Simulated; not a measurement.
# ScPt: a listed cell, distorted in several ways, part 2 of 2

Aim: see how energy, forces, stress and gap of ScPt answer to random distortions, further strains and shifts, swapped elements, other functionals. Nothing is relaxed unless a step says so.

DFT PBE, scalar-relativistic, plane waves, PAW. Earlier steps stand in the parts before.

## 6. Substitution of an element, cell strained: Sc → B

input.yaml

```yaml
crystal:
  lattice:
    - [2.7334045412, 0.0, 0.0]
    - [0.0, 2.7334045412, 0.0]
    - [0.0, 0.0, 2.7334045412]
  atoms:
    - { symbol: B, position: [0.5, 0.5, 0.5] }
    - { symbol: Pt, position: [0.0, 0.0, 0.0] }
basis:
  ecutwfc: 420
kpoints:
  mp_grid: { grid: [16, 16, 16] }
hamiltonian:
  xc: pbe
scf:
  occupations: { method: gaussian, width: 0.1 }
output:
  forces: true
  stress: true
  eigenvalues: true
  populations: true
```

Started as:

```console
$ dft run input.yaml --threads 1 --pin off --max-ram 1331MiB --backend cpu --events-out ev --progress --plain --runs-dir out
```

The program printed:

```text
Warning: RAYON_NUM_THREADS=1 ignored (pool sized by the plan → 1); use --threads N
Engine: dft, x86_64-unknown-linux-gnu
Pseudopotentials: kind: paw
Pseudopotential: B, paw, valence charge 3, recommended cutoff 420 eV (normal), B.paw
Pseudopotential: Pt, paw, valence charge 18, recommended cutoff 420 eV (normal), Pt.paw
Functional definition: PBE
  parameter kappa = 0.804
  parameter beta = 0.06672455060314922
  exchange = pbe_x(kappa = kappa, mu = beta*pi^2/3)
  correlation = pbe_c(beta = beta)
Crystal: 2 atoms, lattice volume = 20.423 Å³
Basis set: ecut = 420 eV, 389 PW (Γ), exchange–correlation on 40×40×40 points (8 copies of the dense FFT grid, shifted against one another)
Bands: 15, of which v1, the nominal top of the filled ones, is band 11 counted from 1 (10 counted from 0)
Symmetry: 48 space group operations
Space group: Pm-3m (ITA 221), of the structure as read, at distance tolerance 2.7e-5 Å
k-points: 165 of 4096
Non-local potential: B, projectors of the file, l = 0: 2, l = 1: 2, l = 2: 1
Non-local potential: Pt, projectors of the file, l = 0: 3, l = 1: 2, l = 2: 2, l = 3: 1
PAW form: soft (Blöchl's): semilocal exchange-correlation on the pseudo side does not see the compensation charge
PAW one-centre angular grid: B, 110 points (default); XC on 64 Gauss nodes
PAW one-centre angular grid: Pt, 590 points (default); XC on 64 Gauss nodes
Initial density: superposition of atomic densities (neutral atoms: chi_scale 0, normalization atom), corrected by the library's trained network
Initial wavefunctions: pseudopotential atomic-orbital guess
Functional: x = pbe(κ = 0.804, μ = 0.2195149727645171), c = pbe(β = 0.06672455060314922)
SCF iter   1: F=—  HF=-12677.610716 eV  |F-HF|=—  |Δ(HF+E_count)|=         —  Δρ=4.55e-3  dr2=3.50e-3  ethr=1.77e-3  ⟨swp⟩=5.0  Hψ=11431  notcnv=0
preconditioner: auto → none  [metal: Δε(μ)=0.009 eV  Ē_g=12.008 eV  σ=0.100 eV  W_gap=0.05  n_scr=6 (ndim 8)  ℏωp=29.6 eV  f_vac=0.000  D(μ)=1.39/eV (n_scr^D=18)  sad-step TF]
SCF iter   2: F=—  HF=-12677.611764 eV  |F-HF|=—  |Δ(HF+E_count)|=   1.05e-3  Δρ=2.71e-3  dr2=1.44e-3  ethr=1.66e-5  ⟨swp⟩=2.1  Hψ=4551  notcnv=0
SCF iter   3: F=—  HF=-12677.611696 eV  |F-HF|=—  |Δ(HF+E_count)|=   6.84e-5  Δρ=3.80e-4  dr2=3.71e-5  ethr=6.87e-6  ⟨swp⟩=1.4  Hψ=2684  notcnv=0
SCF iter   4: F=—  HF=-12677.611693 eV  |F-HF|=—  |Δ(HF+E_count)|=   2.65e-6  Δρ=1.03e-4  dr2=4.31e-7  ethr=1.77e-7  ⟨swp⟩=2.4  Hψ=3401  notcnv=0
iter 5 did not close the SCF: its close was put off for the readings that it lacked (scf_convergence_deferred on its scf_iter line)
SCF iter   5: F=-12677.611694 eV  HF=-12677.611694 eV  |F-HF|=3.26e-8  |Δ(HF+E_count)|=   6.51e-7  Δρ=1.32e-5  dr2=3.74e-8  ethr=2.05e-9  ⟨swp⟩=2.2  Hψ=3677  notcnv=0
SCF iter   6: F=-12677.611694 eV  HF=-12677.611694 eV  |F-HF|=2.35e-10  |Δ(HF+E_count)|=   8.31e-9  Δρ=1.61e-6  dr2=3.09e-10  ethr=1.78e-10  ⟨swp⟩=2.8  Hψ=8168  notcnv=0
SCF 1 converged in 6 iterations: F = -12677.611694 eV  dr2 = 3.09e-10
SCF converged after 6 iterations
Free energy (F): -12677.611694 eV
Harris-Foulkes:  -12677.611694 eV  (|F-HF|=2.35e-10)
Internal energy: -12677.604853 eV  (E = F + TS)
E sigma→0 (E₀):  -12677.608273 eV
Entropy (-TS):   -0.006841 eV (-3.420 meV/atom)
Fermi energy:    22.557145 eV
--- Per-component energies (eV) ---
  E_band       = -125.174783
  E_kinetic    = 687.604580
  E_local      = -1673.644439  (includes V_loc(G=0)·N_el)
  E_nonlocal   = 211.133956
  E_hartree    = 641.984300
  E_xc         = -295.238244
  E_vxc        = -342.922559  (∫ρ·V_xc dr)
  E_paw        = -9532.647573  (= ΣΔE_a)
  E_vpaw       = -291.314355  (= ΣTr[D̂ρ^β])
  E_aug_tail   = 0.000211  (compensation charges beyond the density's cutoff)
  E_ewald      = -2716.797643
  E_smearing   = -0.006841  (= −TS)
  E_closure    = 0.000000  (closes the sum)
  Σ components = -12677.611694   (vs F -12677.611694, Δ=0.00e0)
--- Forces (eV/Å), atoms counted from 1 ---
  atom   1  B      0.00000000    -0.00000000    -0.00000000
  atom   2  Pt    -0.00000000     0.00000000     0.00000000
  max |Σ_I F_I| component: 5.92e-31 eV/Å
--- Stress (GPa, compression-positive) ---
       25.750227       0.000000       0.000000
        0.000000      25.750227       0.000000
        0.000000       0.000000      25.750227
  P = ⅓ Tr σ = 25.7502 GPa (257.502 kbar)
--- Band table (eV; the first three rows and the last of 165) ---
  k-point 0: bands = ["-77.2724", "-31.4073", "-31.4073", "-31.4073", "8.0244", "15.0698", "15.0698", "20.0775", "20.0775", "20.0775", "23.9163", "23.9163", "23.9163", "32.1621", "37.6133"]
  k-point 1: bands = ["-77.2719", "-31.4193", "-31.4063", "-31.4063", "8.1143", "15.0942", "15.1142", "19.8721", "19.8721", "20.0871", "23.6848", "24.1722", "24.1722", "32.3017", "37.2508"]
  k-point 2: bands = ["-77.2704", "-31.4533", "-31.4034", "-31.4034", "8.3792", "15.1648", "15.2239", "19.3858", "19.3858", "20.1145", "23.1128", "24.8108", "24.8108", "32.6123", "36.3791"]
  k-point 164: bands = ["-77.2304", "-31.6465", "-31.6465", "-31.6465", "13.4512", "13.4512", "13.4512", "19.4599", "21.9524", "21.9524", "27.2572", "27.2572", "27.2572", "28.3024", "28.3024"]
--- Löwdin populations: 2 sites ---
  site symbol       q [e]
     0      B      3.6430
     1     Pt     17.2637
  spilling = 0.004442 (of n_electrons = 21.000000)
```

Wall time 8.5 s (1 thread of an x86-64 CPU, shared host); peak memory 0.34 GiB.

Per atom:

| atom | Löwdin electrons |
| --- | --- |
| B1 | 3.64 |
| Pt2 | 17.26 |

## 7. A change within a subgroup

What differs from the listed cell: strain xx, yy, zz, yz, xz, xy = -4.0, -4.0, -4.0, -6.0, +6.0, +6.0 %.

input.yaml

```yaml
crystal:
  lattice:
    - [3.1403118, 0.1962, 0.1962]
    - [0.1962, 3.1403118, -0.1962]
    - [0.1962, -0.1962, 3.1403118]
  atoms:
    - { symbol: Sc, position: [0.5, 0.5, 0.5] }
    - { symbol: Pt, position: [0.0, 0.0, 0.0] }
basis:
  ecutwfc: 420
kpoints:
  mp_grid: { grid: [12, 12, 12] }
hamiltonian:
  xc: pbe
scf:
  occupations: { method: gaussian, width: 0.1 }
output:
  forces: true
  stress: true
  eigenvalues: true
```

Started as:

```console
$ dft run input.yaml --threads 1 --pin off --max-ram 1331MiB --backend cpu --events-out ev --progress --plain --runs-dir out
```

The program printed:

```text
Warning: RAYON_NUM_THREADS=1 ignored (pool sized by the plan → 1); use --threads N
[... 9 set-up lines as earlier in the session ...]
Crystal: 2 atoms, lattice volume = 30.591 Å³
Basis set: ecut = 420 eV, 599 PW (Γ), exchange–correlation on 48×48×48 points (8 copies of the dense FFT grid, shifted against one another)
Bands: 19, of which v1, the nominal top of the filled ones, is band 15 counted from 1 (14 counted from 0)
Symmetry: 12 space group operations
Space group: R-3m (ITA 166), of the structure as read, at distance tolerance 3.1e-5 Å
k-points: 189 of 1728
[... 8 set-up lines as earlier in the session ...]
SCF iter   1: F=—  HF=-14660.185786 eV  |F-HF|=—  |Δ(HF+E_count)|=         —  Δρ=4.68e-3  dr2=4.90e-3  ethr=1.77e-3  ⟨swp⟩=4.3  Hψ=14062  notcnv=0
preconditioner: auto → Kerker (q_TF=auto, 2.704 Å⁻¹)  [metal: Δε(μ)=0.007 eV  Ē_g=14.140 eV  σ=0.100 eV  W_gap=0.04  n_scr=12 (ndim 8)  ℏωp=29.3 eV  f_vac=0.000  D(μ)=1.22/eV (n_scr^D=12)]
SCF iter   2: F=—  HF=-14660.185712 eV  |F-HF|=—  |Δ(HF+E_count)|=   7.37e-5  Δρ=2.38e-3  dr2=1.04e-3  ethr=1.69e-5  ⟨swp⟩=2.2  Hψ=6021  notcnv=0
SCF iter   3: F=—  HF=-14660.185483 eV  |F-HF|=—  |Δ(HF+E_count)|=   2.30e-4  Δρ=4.24e-4  dr2=2.65e-5  ethr=3.60e-6  ⟨swp⟩=2.0  Hψ=4613  notcnv=0
SCF iter   4: F=—  HF=-14660.185487 eV  |F-HF|=—  |Δ(HF+E_count)|=   4.53e-6  Δρ=6.81e-5  dr2=8.20e-7  ethr=9.13e-8  ⟨swp⟩=2.2  Hψ=5569  notcnv=0
iter 5 did not close the SCF: its close was put off for the readings that it lacked (scf_convergence_deferred on its scf_iter line)
SCF iter   5: F=-14660.185488 eV  HF=-14660.185488 eV  |F-HF|=2.75e-9  |Δ(HF+E_count)|=   3.39e-7  Δρ=1.72e-5  dr2=5.87e-8  ethr=2.83e-9  ⟨swp⟩=1.5  Hψ=4961  notcnv=0
SCF iter   6: F=-14660.185488 eV  HF=-14660.185488 eV  |F-HF|=4.22e-10  |Δ(HF+E_count)|=   1.52e-8  Δρ=2.86e-6  dr2=1.76e-9  ethr=2.02e-10  ⟨swp⟩=3.2  Hψ=11926  notcnv=0
SCF 1 converged in 6 iterations: F = -14660.185488 eV  dr2 = 1.76e-9
SCF converged after 6 iterations
Free energy (F): -14660.185488 eV
Harris-Foulkes:  -14660.185488 eV  (|F-HF|=4.22e-10)
Internal energy: -14660.179468 eV  (E = F + TS)
E sigma→0 (E₀):  -14660.182478 eV
Entropy (-TS):   -0.006020 eV (-3.010 meV/atom)
Fermi energy:    20.138491 eV
--- Per-component energies (eV) ---
  E_band       = -255.347379
  E_kinetic    = 913.049376
  E_local      = -2307.168926  (includes V_loc(G=0)·N_el)
  E_nonlocal   = 282.801817
  E_hartree    = 851.896010
  E_xc         = -371.773584
  E_vxc        = -439.568708  (∫ρ·V_xc dr)
  E_paw        = -10411.323869  (= ΣΔE_a)
  E_vpaw       = -408.251431  (= ΣTr[D̂ρ^β])
  E_aug_tail   = 0.000200  (compensation charges beyond the density's cutoff)
  E_ewald      = -3617.660492
  E_smearing   = -0.006020  (= −TS)
  E_closure    = -0.000000  (closes the sum)
  Σ components = -14660.185488   (vs F -14660.185488, Δ=0.00e0)
--- Forces (eV/Å), atoms counted from 1 ---
  atom   1  Sc     0.00000000     0.00000000    -0.00000000
  atom   2  Pt    -0.00000000     0.00000000     0.00000000
  max |Σ_I F_I| component: 2.31e-29 eV/Å
--- Stress (GPa, compression-positive) ---
       39.588364     -17.884085     -17.884085
      -17.884085      39.588364      17.884085
      -17.884085      17.884085      39.588364
  P = ⅓ Tr σ = 39.5884 GPa (395.884 kbar)
--- Band table (eV; the first three rows and the last of 189) ---
  k-point 0: bands = ["-78.9310", "-33.4074", "-33.0740", "-33.0740", "-29.2750", "-7.9482", "-7.7475", "-7.7475", "11.4148", "13.8556", "13.8556", "15.4837", "17.0183", "17.0183", "22.2639", "22.2639", "23.9167", "23.9167", "25.1757"]
  k-point 1: bands = ["-78.9309", "-33.4102", "-33.0771", "-33.0737", "-29.2688", "-7.9641", "-7.7649", "-7.7461", "11.5652", "13.9150", "13.9541", "15.5443", "16.9705", "17.0278", "22.0838", "22.2559", "23.6884", "23.8000", "24.7990"]
  k-point 2: bands = ["-78.9306", "-33.4179", "-33.0855", "-33.0729", "-29.2520", "-8.0142", "-7.8049", "-7.7423", "11.9962", "14.0854", "14.2371", "15.7203", "16.8455", "17.0556", "21.6090", "22.1773", "23.1853", "23.3951", "24.1784"]
  k-point 188: bands = ["-78.9263", "-33.4569", "-33.1312", "-33.1312", "-29.1403", "-8.2710", "-8.0648", "-8.0648", "15.0231", "15.0231", "15.8838", "18.0627", "18.0627", "18.2605", "18.2605", "19.5159", "23.8216", "24.2694", "24.2694"]
```

It took 12 s on 1 thread of an x86-64 CPU, shared host; peak memory 0.41 GiB.

## 8. All points side by side

This closing draws on all 2 parts.

| step | case | energy (meV/atom) | pressure (GPa) | largest force (eV/Å) | gap on the mesh (eV) |
| --- | --- | --- | --- | --- | --- |
| 2 | random moves and strain, cell strained | +0.0 | 13.0 | 1.60 | 0.00 |
| 3 | another functional, on a distorted cell: LDA | n/a | -8.0 | 0.00 | 0.00 |
| 6 | substitution of an element, cell strained: Sc → B | n/a | 25.8 | 0.00 | 0.00 |
| 7 | a change within a subgroup | +399.8 | 39.6 | 0.00 | 0.00 |

Energies are counted from step 2, with the smearing taken to zero. Other atoms or functionals have another zero of energy (n/a). A gap of 0.00 means none on the mesh at this level.

What this shows: Among the distorted cells of the listed formula and level the largest force, 1.60 eV/Å, comes in step 2, shared by 2 atoms. The distorted cells of the listed formula and level show no gap on the mesh. The runs treat Pt without spin-orbit coupling.
